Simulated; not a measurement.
Runs of the program on TeAs. Symmetry: Fm-3m, No. 225, cubic system. Conventional cell: a = 5.935 Å, b = 5.935 Å, c = 5.935 Å, α = 90.00°, β = 90.00°, γ = 90.00°. Around Te (site symmetry m-3m) lie 6 As at 2.97 Å. As (site symmetry m-3m) has 6 Te at 2.97 Å as nearest neighbours. The cell comes from a database or a generator and needn't be the stable form of this composition.

```tsv
task	level	potentials or basis	k mesh	cutoff (eV)	basis error allowed	gap on the mesh (eV)	pressure (GPa)
density of states	PBEsol	all-electron PAW datasets made for the crystal	8 × 8 × 8	160	-	none	-2.8
single point	HSE06	all-electron PAW datasets made for the crystal	6 × 6 × 6	340	-	none	-
single point	PBEsol	all-electron LAPW, scalar-relativistic	8 × 8 × 8	197	0.001 eV/atom	none	-2.8
band structure	LDA	all-electron LAPW, scalar-relativistic	8 × 8 × 8	197	0.001 eV/atom	-	(a)
phonons	PBEsol	all-electron LAPW, scalar-relativistic	8 × 8 × 8	215	0.001 eV/atom	none	-
single point	PBEsol	all-electron PAW datasets made for the crystal	6 × 6 × 6	160	-	none	-3.6
band structure	PBEsol	all-electron LAPW, inner shells corrected to Dirac's equation	8 × 8 × 8	197	0.001 eV/atom	-	-2.8
```

Alike in all rows: no spin polarisation; cell as given; smearing fermi-dirac 0.05 eV.

Problem. Estimate the missing entries.

Solution. (a) -3.9.

Caveats: the k mesh is thin for a metal, which can move the energy by tens of meV per atom (some runs); the program warned that the printed levels may be off, so bands, gaps and densities of states are rough (some runs); a metal's response needs a denser mesh (some runs).

A k mesh can miss the band edges, and the runs leave out spin-orbit coupling on As, Te.

A gap of «none» marks a metal or a gap under the smearing width.

Not every run made on this cell is shown here.

Run times: 7 timed runs behind this needed 1.6 s to 2.3 min of wall time each (median 8.6 s), on 1 to 2 threads of various AMD EPYC and Arm Neoverse processors. Of these: PBEsol single point (2 runs, 2 atoms), 1.6 to 7.9 s each on 1 to 2 threads; PBEsol band structure (2 atoms), 8.6 s on one thread; LDA band structure (2 atoms), 14 s on one thread; PBEsol phonon run, 44 s on one thread; HSE06 single point (2 atoms), 2.3 min on 2 threads. This isn't a like-for-like benchmark. The hosts were shared, so the times are rough. The program was a development build.
